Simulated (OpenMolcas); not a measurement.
# Nb³⁺ among point charges: CASSCF and CASPT2 levels and susceptibility

Aim: the splitting of the states of Nb³⁺ in the field of 6 point charges, its lowest levels with spin-orbit coupling and its magnetic susceptibility.

Program: OpenMolcas 26.06. Level of theory: state-averaged CASSCF and CASPT2, spin-orbit coupling by RASSI with atomic mean-field integrals. These are calculated values, not measurements, unless marked.

## 1. What is computed

```
Species                           : Nb³⁺ (niobium, Z = 41, 38 electrons)
Basis                             : ANO-RCC-VDZP [6s5p3d1f], 43 functions
Scalar Hamiltonian                : DKH2, point nucleus
Inactive shells                   : 1s 2s 2p 3s 3p 3d 4s 4p
Active space                      : 2 electrons in 5 orbitals (4d)
Some configurations of this space : 4d2
Orbitals                          : optimised for each spin and parity, averaged over all roots
```

The outer shells:

4d2
```
4d [↑ ][↑ ][  ][  ][  ]
```

The ion sits among 6 point charges of -0.85 e arranged as an octahedron (Oh), 1.99 Å from the ion.

Each step is its own input file, run in one work folder so that later steps find the files of earlier ones. Labels, J, g values, rates, χT and fits are worked out afterwards by a script from the matrices that RASSI stores. The input lists half of the charges; inversion (Group=XYZ) makes the rest.

## 2. Basis and integrals

Input file a.inp:

```
&GATEWAY
Coord
1

Nb 0.0 0.0 0.0
Basis=ANO-RCC-VDZP
Group=XYZ
NoMove
AngMom=0.0 0.0 0.0
AMFI
XField
3 Angstrom 0
1.990000 0.000000 0.000000 -0.850000
0.000000 1.990000 0.000000 -0.850000
0.000000 0.000000 1.990000 -0.850000
&SEWARD
```

Started as:

```sh
OMP_NUM_THREADS=1 MOLCAS_MEM=1689 MOLCAS_PROJECT=a pymolcas a.inp > a.log
```

What it wrote:

```text
Basis set label: NB.ANO-RCC...6S5P3D1F.

      Electronic valence basis set:
      ------------------
      Associated Effective Charge  41.000000 au
      Associated Actual Charge     41.000000 au
      Nuclear Model: Point charge

      Shell  nPrim  nBasis  Cartesian Spherical Contaminant
         s      21       6        X
         p      18       5        X
         d      13       3                 X
         f       6       1                 X
                  Relativistic Douglas-Kroll-Hess integrals:
                    - DKH order of Hamiltonian: 2
                    - DKH order of Properties : 0
                  Atomic mean-field integrals
```

## 3. CASSCF: triplets of even parity, 10 roots

Input file a.inp:

```
&RASSCF
FileOrb=start.orb
Symmetry=1
Spin=3
nActEl=2 0 0
Inactive=9 9
Ras2=5 0
CIRoot=10 10 1
SDav=10
CIMx=300
Iter=120 100
PrWF=0.3
OrbListing=Nothing
MaxOrb=0
>>> COPY $Project.JobIph JOB001
```

start.orb holds the contracted functions of the basis, ordered by shell, or the orbitals of the step before.

What it wrote:

```text
Wave function specifications:
      -----------------------------

      Number of closed shell electrons          36
      Number of electrons in active shells       2
      Max number of holes in RAS1 space          0
      Max nr of electrons in RAS3 space          0
      Number of inactive orbitals               18
      Number of active orbitals                  5
      Number of secondary orbitals              20
      Spin quantum number                      1.0
      State symmetry                             1
Orbital specifications:
      -----------------------

      Symmetry species                           1   2
                                                ag  au
      Frozen orbitals                            0   0
      Inactive orbitals                          9   9
      Active orbitals                            5   0
      RAS1 orbitals                              0   0
      RAS2 orbitals                              5   0
      RAS3 orbitals                              0   0
      Secondary orbitals                         7  13
      Deleted orbitals                           0   0
      Number of basis functions                 21  22
      Number of CSFs                            10
      Number of root(s) required                10
      Iter CI   SX   CI       RASSCF       Energy    max ROT     max BLB   max BLB  Level Ln srch  Step   QN
          iter iter root      energy       change     param      element    value   shift minimum  type update
 Nr of preliminary CI iterations:   1
      Total energies have been shifted. Add                -3000.00 au
        1   1    5    0  -819.17047984    0.00E+00   1.83E-01*   7  13 2 -1.83E-01*  0.37   0.00    SX    NO
        2   1    5    0  -819.25862990   -8.82E-02*  4.08E-02    9  15 2  3.43E-02*  0.43   0.00    SX    NO
        3   1    5    0  -819.26241152   -3.78E-03* -1.46E-02    9  15 2  1.00E-02*  0.44   0.00    SX    NO
        4   1    5    0  -819.26281477   -4.03E-04* -4.85E-03    9  15 2  4.04E-03*  0.44   0.00    SX    NO
        5   1    4    0  -819.26286426   -4.95E-05* -2.63E-03    8  14 2  1.38E-03*  0.44   1.55    LS   YES
        6   1    4    0  -819.26287135   -7.09E-06*  1.05E-04    8  11 2 -2.58E-04*  0.45   1.01    QN   YES
        7   1    4    0  -819.26287144   -8.82E-08*  4.33E-05    9  12 2 -7.87E-05   0.45   1.36    QN   YES
        8   1    3    0  -819.26287145   -8.33E-09   4.30E-06    6  12 1 -3.00E-06   0.45   1.01    QN   YES
      Convergence after  8 iterations
        9   1    3    0  -819.26287145   -5.05E-11   4.30E-06    7  10 2  8.96E-07   0.45   1.01    QN   YES
      Natural orbitals and occupation numbers for root  1
      sym 1:   0.952092   0.047908   0.047908   0.952092  -0.000000
      Natural orbitals and occupation numbers for root  2
      sym 1:   0.953001   0.953001  -0.000000   0.046999   0.046999
      Natural orbitals and occupation numbers for root  3
      sym 1:   0.068207   0.931793  -0.000000   0.931793   0.068207
::    RASSCF root number  1 Total energy:  -3819.30310154
::    RASSCF root number  2 Total energy:  -3819.30310154
::    RASSCF root number  3 Total energy:  -3819.30310154
::    RASSCF root number  4 Total energy:  -3819.27097792
::    RASSCF root number  5 Total energy:  -3819.27097792
::    RASSCF root number  6 Total energy:  -3819.27097792
::    RASSCF root number  7 Total energy:  -3819.23382703
::    RASSCF root number  8 Total energy:  -3819.22421635
::    RASSCF root number  9 Total energy:  -3819.22421635
::    RASSCF root number 10 Total energy:  -3819.22421635
```

## 4. CASSCF: singlets of even parity, 15 roots

Input file a.inp:

```
&RASSCF
FileOrb=start.orb
Symmetry=1
Spin=1
nActEl=2 0 0
Inactive=9 9
Ras2=5 0
CIRoot=15 15 1
SDav=15
CIMx=300
Iter=120 100
PrWF=0.3
OrbListing=Nothing
MaxOrb=0
>>> COPY $Project.JobIph JOB002
```

What it wrote:

```text
Wave function specifications:
      -----------------------------

      Number of closed shell electrons          36
      Number of electrons in active shells       2
      Max number of holes in RAS1 space          0
      Max nr of electrons in RAS3 space          0
      Number of inactive orbitals               18
      Number of active orbitals                  5
      Number of secondary orbitals              20
      Spin quantum number                      0.0
      State symmetry                             1
Orbital specifications:
      -----------------------

      Symmetry species                           1   2
                                                ag  au
      Frozen orbitals                            0   0
      Inactive orbitals                          9   9
      Active orbitals                            5   0
      RAS1 orbitals                              0   0
      RAS2 orbitals                              5   0
      RAS3 orbitals                              0   0
      Secondary orbitals                         7  13
      Deleted orbitals                           0   0
      Number of basis functions                 21  22
      Number of CSFs                            15
      Number of root(s) required                15
      Iter CI   SX   CI       RASSCF       Energy    max ROT     max BLB   max BLB  Level Ln srch  Step   QN
          iter iter root      energy       change     param      element    value   shift minimum  type update
 Nr of preliminary CI iterations:   1
      Total energies have been shifted. Add                -3000.00 au
        1   1    4    0  -819.21110979    0.00E+00  -1.27E-02   13  20 1 -4.72E-03*  0.44   0.00    SX    NO
        2   1    5    0  -819.21148200   -3.72E-04*  3.53E-03    9  13 2 -3.38E-03*  0.44   0.00    SX    NO
        3   1    4    0  -819.21152292   -4.09E-05*  1.31E-03    9  13 2 -1.17E-03*  0.44   0.00    SX    NO
        4   1    4    0  -819.21152843   -5.51E-06*  4.75E-04    9  13 2 -4.46E-04*  0.44   0.00    SX    NO
        5   1    4    0  -819.21152919   -7.56E-07*  2.80E-04    9  13 2 -1.62E-04*  0.44   1.59    LS   YES
        6   1    3    0  -819.21152931   -1.21E-07*  2.54E-06    9  10 2  1.17E-05   0.44   1.00    QN   YES
        7   1    3    0  -819.21152931   -1.65E-10   1.12E-06    9  10 2  3.32E-06   0.44   1.35    QN   YES
      Convergence after  7 iterations
        8   1    3    0  -819.21152931   -9.55E-12   1.12E-06    9  13 2  1.13E-07   0.44   1.35    QN   YES
      Natural orbitals and occupation numbers for root  1
      sym 1:   0.088491   0.000007   0.067405   0.955769   0.888328
      Natural orbitals and occupation numbers for root  2
      sym 1:   0.865816   0.976614   0.000020   0.096138   0.061411
      Natural orbitals and occupation numbers for root  3
      sym 1:   0.937327   0.000002   0.075661   0.899121   0.087888
::    RASSCF root number  1 Total energy:  -3819.25465573
::    RASSCF root number  2 Total energy:  -3819.25465573
::    RASSCF root number  3 Total energy:  -3819.25465573
::    RASSCF root number  4 Total energy:  -3819.25299037
::    RASSCF root number  5 Total energy:  -3819.25299037
::    RASSCF root number  6 Total energy:  -3819.21299728
::    RASSCF root number  7 Total energy:  -3819.21299728
::    RASSCF root number  8 Total energy:  -3819.21299728
::    RASSCF root number  9 Total energy:  -3819.21028430
::    RASSCF root number 10 Total energy:  -3819.20292392
::    RASSCF root number 11 Total energy:  -3819.20292392
::    RASSCF root number 12 Total energy:  -3819.20292392
::    RASSCF root number 13 Total energy:  -3819.17556904
::    RASSCF root number 14 Total energy:  -3819.17556904
::    RASSCF root number 15 Total energy:  -3819.09380569
```

## 5. RASSI: spin-orbit coupling between the states

Input file a.inp:

```
&RASSI
NrOfJobIphs=2 10 15
1 2 3 4 5 6 7 8 9 10
1 2 3 4 5 6 7 8 9 10 11 12 13 14 15
IphNames
JOB001
JOB002
EJob
SpinOrbit
DIPRint=1.0
SOCoupling=1000.0
Subsets=2
Property=9
'ANGMOM' 1 'ANGMOM' 2 'ANGMOM' 3 'MLTPL  1' 1 'MLTPL  1' 2 'MLTPL  1' 3
'AMFI' 1 'AMFI' 2 'AMFI' 3
SOProperty=3
'ANGMOM' 1 'ANGMOM' 2 'ANGMOM' 3
```

What it wrote:

```text
SPIN-FREE ENERGIES:
  (Shifted by EMIN (a.u.) =      -3819.3031015386)

 SF State       Relative EMIN(au)   Rel lowest level(eV)    D:o, cm**(-1)      L_eff

     1             0.0000000000        0.0000000000              0.0000         2.9
     2             0.0000000000        0.0000000000              0.0000         2.9
     3             0.0000000000        0.0000000000              0.0000         2.9
     4             0.0321236159        0.8741281191           7050.3188         3.0
     5             0.0321236159        0.8741281191           7050.3188         3.0
     6             0.0321236159        0.8741281191           7050.3188         3.0
    11             0.0484458092        1.3182776269          10632.6261         2.7
    12             0.0484458092        1.3182776269          10632.6261         2.7
    13             0.0484458092        1.3182776269          10632.6261         2.7
    14             0.0501111642        1.3635942432          10998.1293         3.0
    15             0.0501111642        1.3635942432          10998.1293         3.0
     7             0.0692745117        1.8850554941          15203.9979         3.0
     9             0.0788851914        2.1465754117          17313.2983         1.1
    10             0.0788851914        2.1465754117          17313.2983         1.1
     8             0.0788851914        2.1465754117          17313.2983         1.1
    16             0.0901042580        2.4518617658          19775.5988         3.5
    17             0.0901042580        2.4518617658          19775.5988         3.5
    18             0.0901042580        2.4518617658          19775.5988         3.5
    19             0.0928172344        2.5256856144          20371.0283         3.7
    20             0.1001776176        2.7259718450          21986.4457         4.0
    21             0.1001776176        2.7259718450          21986.4457         4.0
    22             0.1001776176        2.7259718450          21986.4457         4.0
    23             0.1275324944        3.4703359644          27990.1472         3.3
    24             0.1275324944        3.4703359644          27990.1472         3.3
    25             0.2092958517        5.6952302602          45935.1299         1.2
     Dipole printing threshold changed to   1.00000000E+00
Eigenvalues of complex Hamiltonian:
   -----------------------------------
  (Shifted by EMIN (a.u.) =      -3819.3031015386)

 SO State       Relative EMIN(au)   Rel lowest level(eV)    D:o, cm**(-1)     J-value

     1            -0.0029030762        0.0000000000              0.0000         2.2
     2            -0.0029030762        0.0000000000              0.0000         1.8
     3            -0.0024542577        0.0122129740             98.5043         2.2
     4            -0.0024542577        0.0122129740             98.5043         2.1
     5            -0.0024542577        0.0122129740             98.5043         2.1
     6             0.0017200989        0.1258030030           1014.6696         3.0
     7             0.0017200989        0.1258030030           1014.6696         3.0
     8             0.0017200989        0.1258030030           1014.6696         2.3
     9             0.0039166537        0.1855743039           1496.7577         3.1
    10             0.0304752886        0.9082715766           7325.7043         2.4
    11             0.0304752886        0.9082715766           7325.7043         2.4
    12             0.0304752886        0.9082715766           7325.7043         2.4
    13             0.0307123961        0.9147236009           7377.7434         2.4
    14             0.0330232916        0.9776062714           7884.9263         2.9
    15             0.0330232916        0.9776062714           7884.9263         2.4
    16             0.0330232916        0.9776062714           7884.9263         2.9
    17             0.0333513955        0.9865344338           7956.9368         2.6
    18             0.0333513955        0.9865344338           7956.9368         3.1
    19             0.0489387301        1.4106874140          11377.9613         2.2
    20             0.0489387301        1.4106874140          11377.9613         2.2
    21             0.0489387301        1.4106874140          11377.9613         2.0
    22             0.0497996004        1.4341128892          11566.9005         2.4
    23             0.0497996004        1.4341128892          11566.9005         2.3
    24             0.0693630443        1.9664613161          15860.5801         2.6
    25             0.0693630443        1.9664613161          15860.5801         2.9
    26             0.0693630443        1.9664613161          15860.5801         2.6
    27             0.0757116902        2.1392167735          17253.9469         0.5
    28             0.0775699176        2.1897817179          17661.7807         0.8
    29             0.0775699176        2.1897817179          17661.7807         0.8
    30             0.0775699176        2.1897817179          17661.7807         1.1
    31             0.0802452730        2.2625818465          18248.9533         1.2
    32             0.0802452730        2.2625818465          18248.9533         1.9
    33             0.0802452730        2.2625818465          18248.9533         1.9
    34             0.0805634737        2.2712405281          18318.7903         1.3
    35             0.0805634737        2.2712405281          18318.7903         2.0
    36             0.0908540881        2.5512624110          20577.3191         2.9
    37             0.0908540881        2.5512624110          20577.3191         2.7
    38             0.0908540881        2.5512624110          20577.3191         2.7
    39             0.0931435139        2.6135608608          21079.7900         2.9
    40             0.1002843364        2.8078725405          22647.0193         1.6
    41             0.1002843364        2.8078725405          22647.0193         3.8
Weights of the five most important spin-orbit-free states for each spin-orbit state.

 SO State  Total energy (au)           Spin-free states, spin, and weights
 -------------------------------------------------------------------------------------------------------
    1        -0.002903       3 1.0  0.6454    2 1.0  0.1663    1 1.0  0.1658    5 1.0  0.0093    6 1.0  0.0077
    2        -0.002903       1 1.0  0.4858    2 1.0  0.4853    4 1.0  0.0108    3 1.0  0.0062    6 1.0  0.0047
    3        -0.002454       3 1.0  0.4501    2 1.0  0.2857    1 1.0  0.2532    5 1.0  0.0034    4 1.0  0.0025
    4        -0.002454       2 1.0  0.4234    1 1.0  0.2984    3 1.0  0.2672    4 1.0  0.0032    5 1.0  0.0025
    5        -0.002454       1 1.0  0.4374    2 1.0  0.2799    3 1.0  0.2717    6 1.0  0.0037    4 1.0  0.0022
    6         0.001720       3 1.0  0.4951    2 1.0  0.2655    1 1.0  0.2310    4 1.0  0.0036    6 1.0  0.0022
    7         0.001720       3 1.0  0.4948    1 1.0  0.2658    2 1.0  0.2310    4 1.0  0.0036    6 1.0  0.0024
    8         0.001720       2 1.0  0.4951    1 1.0  0.4949    5 1.0  0.0039    6 1.0  0.0033    3 1.0  0.0016
    9         0.003917       1 1.0  0.3328    2 1.0  0.3328    3 1.0  0.3328   19 0.0  0.0012   10 1.0  0.0002
   10         0.030475       5 1.0  0.4700    6 1.0  0.4444   11 0.0  0.0337    4 1.0  0.0262    7 1.0  0.0120
   11         0.030475       4 1.0  0.4477    5 1.0  0.4014    6 1.0  0.0914   13 0.0  0.0296    7 1.0  0.0120
   12         0.030475       4 1.0  0.4666    6 1.0  0.4047    5 1.0  0.0692   12 0.0  0.0308    7 1.0  0.0120
```

These steps took 5.1 s in all on 1 thread of Intel Xeon Platinum 8488C (Sapphire Rapids), shared host.

Spin-free states, with their symmetry labels:

```
state  degeneracy  E (cm-1)  free-ion L (%)
  3T1           3         0          F (96)
  3T2           3      7050         F (100)
  1T2           3     10633          D (71)
   1E           2     10998          D (58)
  3A2           1     15204         F (100)
  3T1           3     17313          P (96)
  1T2           3     19776          G (71)
  1A1           1     20371          G (86)
  1T1           3     21986         G (100)
   1E           2     27990          G (58)
  1A1           1     45935          S (86)
```

With spin-orbit coupling:

| E (cm-1) | Degeneracy | Label | 2S+1 |
| --- | --- | --- | --- |
| 0.0 | 2 | E | 3 |
| 98.5 | 3 | T2 | 3 |
| 1015 | 3 | T1 | 3 |
| 1497 | 1 | A1 | 3 |
| 7326 | 3 | T2 | 3 |
| 7378 | 1 | A2 | 3 |
| 7885 | 3 | T1 | 3 |
| 7957 | 2 | E | 3 |
| 11378 | 3 | T2 | 1 |
| 11567 | 2 | E | 1 |
| 15861 | 3 | T2 | 3 |
| 17254 | 1 | A1 | 3 |
| 17662 | 3 | T1 | 3 |
| 18249 | 3 | T2 | 3 |
| 18319 | 2 | E | 3 |
| 20577 | 3 | T2 | 1 |
| 21080 | 1 | A1 | 1 |
| 22647 | 3 | T1 | 1 |
| 28695 | 2 | E | 1 |
| 46647 | 1 | A1 | 1 |

Powder χT (cm³ K/mol): 0.00 at 2 K, 0.01 at 5 K, 0.01 at 10 K, 0.02 at 20 K, 0.05 at 50 K, 0.12 at 100 K, 0.18 at 150 K, 0.23 at 200 K, 0.29 at 250 K, 0.34 at 300 K.

A ligand-field fit to the states below 45000 cm-1 gives 10Dq = 8315 cm-1, B = 745 cm-1 and C = 2952 cm-1 (C/B = 3.96), with a deviation of 125 cm-1.

(Continued in part 2 of 2.)
